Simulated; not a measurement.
# WC (triplet): B2PLYP, RPA-PBE over vertical spin and charge gaps, def2-TZVPP

Aim: run WC (triplet) with these functionals over vertical spin and charge gaps, and hold them against the top wave-function level at the same points.

The runs use an electronic-structure code, Gaussian basis; def2-TZVPP, all electrons in the functionals, frozen cores in the correlation of double hybrids and RPA.

The runs, in order: B2PLYP, RPA-PBE, at charge 0, triplet; charge 0, singlet; charge 0, quintet; charge 1, doublet; charge 1, quartet.

10 further runs of the same task are left out: 6 for a known fault of the program, 4 set aside as unsound or not needed.

## (1) What is computed

The geometry is a PBE0/def2-TZVP stationary point (not a proven minimum). No spin-orbit coupling is included. Elements past krypton take def2 core potentials.

2 atoms, charge 0, spin multiplicity 3.

Atoms are counted from 1 here; the program's logs count them from 0.

Bond lengths: W1–C2 1.699 Å.

As a file:

```xyz
2
CW
W     0.00000    0.00000    0.00000
C     0.00000    0.00000    1.69880
```

No dispersion term is added.

The geometry shown and the zero of energy belong to the point charge 0, triplet. The yardstick, UCCSD(T), and other wave-function levels (R restricted, U unrestricted, valence and pair active spaces) come from earlier runs.

## (2) B2PLYP, charge 0, triplet

File in.yaml:

```yaml
crystal:
  periodic: [false, false, false]
  atoms:
    - {symbol: W, position_ang: [0.000000, 0.000000, 0.000000]}
    - {symbol: C, position_ang: [0.000000, 0.000000, 1.698800]}
basis:
  gaussian: {orbitals: def2-TZVPP}
magnetization: {spin_polarized: true, initial_magnetization: 2}
hamiltonian: {xc: {name: B2PLYP}}
correlation: {electrons: outside_noble_gas}
```

Launch:

```bash
$ dft run in.yaml --threads 1 --pin off --events-out ev --progress --plain --max-ram 4096MiB --backend cpu
```

Log:

```text
Functional definition: B2PLYP
  name "B2PLYP"
  cite "Grimme, J. Chem. Phys. 124, 034108 (2006) doi:10.1063/1.2148954"
  cite "Becke, Phys. Rev. A 38, 3098 (1988) doi:10.1103/PhysRevA.38.3098"
  cite "Lee, Yang & Parr, Phys. Rev. B 37, 785 (1988) doi:10.1103/PhysRevB.37.785"
  parameter a = 0.53
  parameter c = 0.27
  exchange = (1 - a)*b88_x + a*exact_x
  correlation = (1 - c)*lyp_c + c*(mp2_os + mp2_ss)
569 factors; integrals over basis functions are off by at most 1.1e-3 eV
mean field evaluation 1: about -2834.4176 eV, gradient 5.4e1 eV
mean field evaluation 2: about -2834.5319 eV, gradient 5.4e1 eV
mean field evaluation 4: about -2846.1253 eV, gradient 1.4e1 eV
mean field evaluation 8: about -2847.2839 eV, gradient 6.8e-1 eV
mean field evaluation 16: about -2847.3253 eV, gradient 1.7e-2 eV
mean field evaluation 32: about -2847.3253 eV, gradient 7.7e-6 eV
mean field evaluation 64: about -2827.4241 eV, gradient 2.1e1 eV
mean field -2847.32530841 eV, -104.6372750978 hartree, gradient 7.6e-6 eV, S^2 2.118094; 6 other end points of the search recorded, 0 dependent functions left out
5 core orbitals not correlated: weight in the atoms' cores, before any rotation towards them, 0.993 or more for the frozen orbitals, at most 0.004 for the correlated occupied ones
reference -2847.32541929 eV, -104.6372791723 hartree; 6, 4 occupied and 76, 78 virtual orbitals, 569 factors
second order -12.52926628 eV of doubles, -0.00000000 eV of singles
Total energy: -2850.70832118 eV, -104.7615985239 hartree
```

Run time: 8 s. Hardware: 1 thread of AMD EPYC 7R13, shared host.

From the report: ⟨S²⟩ of the determinant 2.118 (pure triplet: 2.00).

## (3) B2PLYP, charge 0, singlet

in.yaml, as its differences from that of step 2:

```diff
@@ -7,3 +7,3 @@
   gaussian: {orbitals: def2-TZVPP}
-magnetization: {spin_polarized: true, initial_magnetization: 2}
+magnetization: {spin_polarized: true, initial_magnetization: 0}
 hamiltonian: {xc: {name: B2PLYP}}
```

Same command.

Log, shortened:

```text
Functional definition: B2PLYP
  name "B2PLYP"
  cite "Grimme, J. Chem. Phys. 124, 034108 (2006) doi:10.1063/1.2148954"
  cite "Becke, Phys. Rev. A 38, 3098 (1988) doi:10.1103/PhysRevA.38.3098"
  cite "Lee, Yang & Parr, Phys. Rev. B 37, 785 (1988) doi:10.1103/PhysRevB.37.785"
[...]
569 factors; integrals over basis functions are off by at most 1.1e-3 eV
[...]
mean field -2846.98687767 eV, -104.6248379973 hartree, gradient 2.7e-6 eV, S^2 0.946591; 10 other end points of the search recorded, 0 dependent functions left out
5 core orbitals not correlated: weight in the atoms' cores, before any rotation towards them, 0.995 or more for the frozen orbitals, at most 0.003 for the correlated occupied ones
reference -2846.98698878 eV, -104.6248420807 hartree; 5, 5 occupied and 77, 77 virtual orbitals, 569 factors
second order -13.25858760 eV of doubles, -0.00000000 eV of singles
Total energy: -2850.56680744 eV, -104.7563979897 hartree
```

Run time: 12 s. Hardware: 1 thread of AMD EPYC 7R13, shared host.

From the report: ⟨S²⟩ of the determinant 0.947 (pure singlet: 0.00). The determinant is far from a pure spin state, so its energy mixes those of several spin states (harmless only where they are near-degenerate, as at dissociation).

From charge 0, triplet: +3.3 kcal/mol.

## (4) B2PLYP, charge 0, quintet

in.yaml, as its differences from that of step 3:

```diff
@@ -7,3 +7,3 @@
   gaussian: {orbitals: def2-TZVPP}
-magnetization: {spin_polarized: true, initial_magnetization: 0}
+magnetization: {spin_polarized: true, initial_magnetization: 4}
 hamiltonian: {xc: {name: B2PLYP}}
```

Same command.

Log, shortened:

```text
Functional definition: B2PLYP
  name "B2PLYP"
  cite "Grimme, J. Chem. Phys. 124, 034108 (2006) doi:10.1063/1.2148954"
  cite "Becke, Phys. Rev. A 38, 3098 (1988) doi:10.1103/PhysRevA.38.3098"
  cite "Lee, Yang & Parr, Phys. Rev. B 37, 785 (1988) doi:10.1103/PhysRevB.37.785"
[...]
569 factors; integrals over basis functions are off by at most 1.1e-3 eV
[...]
mean field -2847.23467202 eV, -104.6339442718 hartree, gradient 9.3e-6 eV, S^2 6.107471; 4 other end points of the search recorded, 0 dependent functions left out
5 core orbitals not correlated: weight in the atoms' cores, before any rotation towards them, 0.994 or more for the frozen orbitals, at most 0.004 for the correlated occupied ones
reference -2847.23478433 eV, -104.6339483990 hartree; 7, 3 occupied and 75, 79 virtual orbitals, 569 factors
second order -10.53840430 eV of doubles, -0.00000000 eV of singles
Total energy: -2850.08015349 eV, -104.7385137870 hartree
```

Wall time 5.5 s (1 thread of AMD EPYC 7R13, shared host).

From the report: ⟨S²⟩ of the determinant 6.107 (pure quintet: 6.00).

From charge 0, triplet: +14.5 kcal/mol.

## (5) B2PLYP, charge 1, doublet

in.yaml, as its differences from that of step 4:

```diff
@@ -7,3 +7,4 @@
   gaussian: {orbitals: def2-TZVPP}
-magnetization: {spin_polarized: true, initial_magnetization: 4}
+total_charge: 1
+magnetization: {spin_polarized: true, initial_magnetization: 1}
 hamiltonian: {xc: {name: B2PLYP}}
```

Launched as before.

Log, shortened:

```text
Functional definition: B2PLYP
  name "B2PLYP"
  cite "Grimme, J. Chem. Phys. 124, 034108 (2006) doi:10.1063/1.2148954"
  cite "Becke, Phys. Rev. A 38, 3098 (1988) doi:10.1103/PhysRevA.38.3098"
  cite "Lee, Yang & Parr, Phys. Rev. B 37, 785 (1988) doi:10.1103/PhysRevB.37.785"
[...]
569 factors; integrals over basis functions are off by at most 1.1e-3 eV
[...]
mean field -2839.77305628 eV, -104.3597349508 hartree, gradient 5.8e-6 eV, S^2 1.690182; 18 other end points of the search recorded, 0 dependent functions left out
5 core orbitals not correlated: weight in the atoms' cores, before any rotation towards them, 0.993 or more for the frozen orbitals, at most 0.004 for the correlated occupied ones
reference -2839.77317283 eV, -104.3597392340 hartree; 5, 4 occupied and 77, 78 virtual orbitals, 569 factors
second order -10.20317099 eV of doubles, -0.00000000 eV of singles
Total energy: -2842.52802899 eV, -104.4609783308 hartree
```

It took 24 s on 1 thread of AMD EPYC 7R13, shared host.

From the report: ⟨S²⟩ of the determinant 1.690 (pure doublet: 0.75). The determinant is far from a pure spin state, so its energy mixes those of several spin states (harmless only where they are near-degenerate, as at dissociation).

From charge 0, triplet: +188.6 kcal/mol.

## (6) B2PLYP, charge 1, quartet

in.yaml, as its differences from that of step 5:

```diff
@@ -8,3 +8,3 @@
 total_charge: 1
-magnetization: {spin_polarized: true, initial_magnetization: 1}
+magnetization: {spin_polarized: true, initial_magnetization: 3}
 hamiltonian: {xc: {name: B2PLYP}}
```

The command is unchanged.

Log, shortened:

```text
Functional definition: B2PLYP
  name "B2PLYP"
  cite "Grimme, J. Chem. Phys. 124, 034108 (2006) doi:10.1063/1.2148954"
  cite "Becke, Phys. Rev. A 38, 3098 (1988) doi:10.1103/PhysRevA.38.3098"
  cite "Lee, Yang & Parr, Phys. Rev. B 37, 785 (1988) doi:10.1103/PhysRevB.37.785"
[...]
569 factors; integrals over basis functions are off by at most 1.1e-3 eV
[...]
mean field -2839.44749477 eV, -104.3477707862 hartree, gradient 3.0e-6 eV, S^2 3.785113; 8 other end points of the search recorded, 0 dependent functions left out
5 core orbitals not correlated: weight in the atoms' cores, before any rotation towards them, 0.995 or more for the frozen orbitals, at most 0.004 for the correlated occupied ones
reference -2839.44761344 eV, -104.3477751472 hartree; 6, 3 occupied and 76, 79 virtual orbitals, 569 factors
second order -10.06712153 eV of doubles, -0.00000000 eV of singles
Total energy: -2842.16573625 eV, -104.4476643182 hartree
```

Run time: 12 s. Hardware: 1 thread of AMD EPYC 7R13, shared host.

From the report: ⟨S²⟩ of the determinant 3.785 (pure quartet: 3.75).

From charge 0, triplet: +197.0 kcal/mol.

## (7) RPA-PBE, charge 0, triplet

File in.yaml:

```yaml
crystal:
  periodic: [false, false, false]
  atoms:
    - {symbol: W, position_ang: [0.000000, 0.000000, 0.000000]}
    - {symbol: C, position_ang: [0.000000, 0.000000, 1.698800]}
basis:
  gaussian: {orbitals: def2-TZVPP}
magnetization: {spin_polarized: true, initial_magnetization: 2}
hamiltonian: {xc: {name: PBE}}
correlation: {method: rpa, electrons: outside_noble_gas}
```

The command is unchanged.

Log, shortened:

```text
Functional definition: PBE
  name "PBE"
  cite "Perdew, Burke & Ernzerhof, Phys. Rev. Lett. 77, 3865 (1996) doi:10.1103/PhysRevLett.77.3865"
  parent pbe
[...]
569 factors; integrals over basis functions are off by at most 1.1e-3 eV
[...]
mean field -2856.45014684 eV, -104.9726067249 hartree, gradient 1.9e-6 eV, S^2 2.029347; 6 other end points of the search recorded, 0 dependent functions left out
5 core orbitals not correlated: weight in the atoms' cores, before any rotation towards them, 0.996 or more for the frozen orbitals, at most 0.002 for the correlated occupied ones
reference -2830.78501735 eV, -104.0294306125 hartree; 6, 4 occupied and 76, 78 virtual orbitals, 569 factors
Total energy: -2844.87288919 eV, -104.5471503536 hartree
```

Wall time 16 s (1 thread of AMD EPYC 7R13, shared host).

From the report: ⟨S²⟩ of the determinant 2.029 (pure triplet: 2.00).

## (8) RPA-PBE, charge 0, singlet

in.yaml, as its differences from that of step 7:

```diff
@@ -7,3 +7,3 @@
   gaussian: {orbitals: def2-TZVPP}
-magnetization: {spin_polarized: true, initial_magnetization: 2}
+magnetization: {spin_polarized: true, initial_magnetization: 0}
 hamiltonian: {xc: {name: PBE}}
```

Launched as before.

Log, shortened:

```text
Functional definition: PBE
  name "PBE"
  cite "Perdew, Burke & Ernzerhof, Phys. Rev. Lett. 77, 3865 (1996) doi:10.1103/PhysRevLett.77.3865"
  parent pbe
[...]
569 factors; integrals over basis functions are off by at most 1.1e-3 eV
[...]
mean field -2856.29263363 eV, -104.9668182213 hartree, gradient 2.9e-6 eV, S^2 0.936576; 11 other end points of the search recorded, 0 dependent functions left out
5 core orbitals not correlated: weight in the atoms' cores, before any rotation towards them, 0.996 or more for the frozen orbitals, at most 0.002 for the correlated occupied ones
reference -2830.23791059 eV, -104.0093248100 hartree; 5, 5 occupied and 77, 77 virtual orbitals, 569 factors
Total energy: -2844.66046427 eV, -104.5393438817 hartree
```

Run time: 20 s. Hardware: 1 thread of AMD EPYC 7R13, shared host.

From the report: ⟨S²⟩ of the determinant 0.937 (pure singlet: 0.00). The determinant is far from a pure spin state, so its energy mixes those of several spin states (harmless only where they are near-degenerate, as at dissociation).

From charge 0, triplet: +4.9 kcal/mol.

## (9) RPA-PBE, charge 0, quintet

in.yaml, as its differences from that of step 8:

```diff
@@ -7,3 +7,3 @@
   gaussian: {orbitals: def2-TZVPP}
-magnetization: {spin_polarized: true, initial_magnetization: 0}
+magnetization: {spin_polarized: true, initial_magnetization: 4}
 hamiltonian: {xc: {name: PBE}}
```

The command is unchanged.

Log, shortened:

```text
Functional definition: PBE
  name "PBE"
  cite "Perdew, Burke & Ernzerhof, Phys. Rev. Lett. 77, 3865 (1996) doi:10.1103/PhysRevLett.77.3865"
  parent pbe
[...]
569 factors; integrals over basis functions are off by at most 1.1e-3 eV
[...]
mean field -2856.15014651 eV, -104.9615819161 hartree, gradient 3.9e-6 eV, S^2 6.032584; 5 other end points of the search recorded, 0 dependent functions left out
5 core orbitals not correlated: weight in the atoms' cores, before any rotation towards them, 0.996 or more for the frozen orbitals, at most 0.002 for the correlated occupied ones
reference -2831.32769019 eV, -104.0493734716 hartree; 7, 3 occupied and 75, 79 virtual orbitals, 569 factors
Total energy: -2844.36800093 eV, -104.5285960524 hartree
```

Wall time 6 s (1 thread of AMD EPYC 7R13, shared host).

From the report: ⟨S²⟩ of the determinant 6.033 (pure quintet: 6.00).

From charge 0, triplet: +11.6 kcal/mol.

## (10) RPA-PBE, charge 1, doublet

in.yaml, as its differences from that of step 9:

```diff
@@ -7,3 +7,4 @@
   gaussian: {orbitals: def2-TZVPP}
-magnetization: {spin_polarized: true, initial_magnetization: 4}
+total_charge: 1
+magnetization: {spin_polarized: true, initial_magnetization: 1}
 hamiltonian: {xc: {name: PBE}}
```

Launched as before.

Log, shortened:

```text
Functional definition: PBE
  name "PBE"
  cite "Perdew, Burke & Ernzerhof, Phys. Rev. Lett. 77, 3865 (1996) doi:10.1103/PhysRevLett.77.3865"
  parent pbe
[...]
569 factors; integrals over basis functions are off by at most 1.1e-3 eV
[...]
mean field -2848.22663139 eV, -104.6703981063 hartree, gradient 4.3e-6 eV, S^2 1.372903; 14 other end points of the search recorded, 0 dependent functions left out
5 core orbitals not correlated: weight in the atoms' cores, before any rotation towards them, 0.996 or more for the frozen orbitals, at most 0.002 for the correlated occupied ones
reference -2823.96717931 eV, -103.7788796859 hartree; 5, 4 occupied and 77, 78 virtual orbitals, 569 factors
Total energy: -2836.57161097 eV, -104.2420840057 hartree
```

Wall time 20 s (1 thread of AMD EPYC 7R13, shared host).

From the report: ⟨S²⟩ of the determinant 1.373 (pure doublet: 0.75). The determinant is far from a pure spin state, so its energy mixes those of several spin states (harmless only where they are near-degenerate, as at dissociation).

From charge 0, triplet: +191.4 kcal/mol.

## (11) RPA-PBE, charge 1, quartet

in.yaml, as its differences from that of step 10:

```diff
@@ -8,3 +8,3 @@
 total_charge: 1
-magnetization: {spin_polarized: true, initial_magnetization: 1}
+magnetization: {spin_polarized: true, initial_magnetization: 3}
 hamiltonian: {xc: {name: PBE}}
```

Launched as before.

Log, shortened:

```text
Functional definition: PBE
  name "PBE"
  cite "Perdew, Burke & Ernzerhof, Phys. Rev. Lett. 77, 3865 (1996) doi:10.1103/PhysRevLett.77.3865"
  parent pbe
[...]
569 factors; integrals over basis functions are off by at most 1.1e-3 eV
[...]
mean field -2847.86708907 eV, -104.6571851698 hartree, gradient 4.8e-6 eV, S^2 3.759784; 10 other end points of the search recorded, 0 dependent functions left out
5 core orbitals not correlated: weight in the atoms' cores, before any rotation towards them, 0.996 or more for the frozen orbitals, at most 0.002 for the correlated occupied ones
reference -2823.97946374 eV, -103.7793311302 hartree; 6, 3 occupied and 76, 79 virtual orbitals, 569 factors
Total energy: -2836.21703844 eV, -104.2290537056 hartree
```

Run time: 18 s. Hardware: 1 thread of AMD EPYC 7R13, shared host.

From the report: ⟨S²⟩ of the determinant 3.760 (pure quartet: 3.75).

From charge 0, triplet: +199.6 kcal/mol.

## (12) The comparison

No level is safe as a reference over these points; UCCSD(T) serves as a yardstick only. It comes from earlier runs at the same points. Energies in kcal/mol, counted from charge 0, triplet; blanks weren't run or aren't comparable.

```
   level  triplet to singlet  triplet to quintet  ionisation to the doublet cation  ionisation to the quartet cation
UCCSD(T)                 5.4                10.1                             181.5                             193.1
  B2PLYP                 3.3                14.5                             188.6                             197.0
 RPA-PBE                 4.9                11.6                             191.4                             199.6
```

Largest miss and mean time a point (UCCSD(T) took 65 s a point; shared hosts):

```
  level  largest miss (kcal/mol)                             where  time a point
 B2PLYP                     +7.1  ionisation to the doublet cation          12 s
RPA-PBE                     +9.9  ionisation to the doublet cation          16 s
```

## (13) Summary of results

| quantity | value |
| --- | --- |
| triplet to singlet, UCCSD(T) | 5.4 kcal/mol |
| triplet to quintet, UCCSD(T) | 10.1 kcal/mol |
| ionisation to the doublet cation, UCCSD(T) | 181.5 kcal/mol |
| ionisation to the quartet cation, UCCSD(T) | 193.1 kcal/mol |
| largest miss, B2PLYP | +7.1 kcal/mol (ionisation to the doublet cation) |
| largest miss, RPA-PBE | +9.9 kcal/mol (ionisation to the doublet cation) |

In words: Of the functionals, B2PLYP keep the smallest largest miss at the points compared (at most 7.1 kcal/mol) and RPA-PBE strays most (9.9 kcal/mol, at ionisation to the doublet cation). B2PLYP, RPA-PBE clearly break the spin symmetry at some points (⟨S²⟩ up to 0.95 above the pure value), so energy there is bought with a mixed spin. Functionals and the yardstick converge differently with the basis, so part of each miss in def2-TZVPP is the basis. The yardstick itself may be off where one determinant is a poor start.
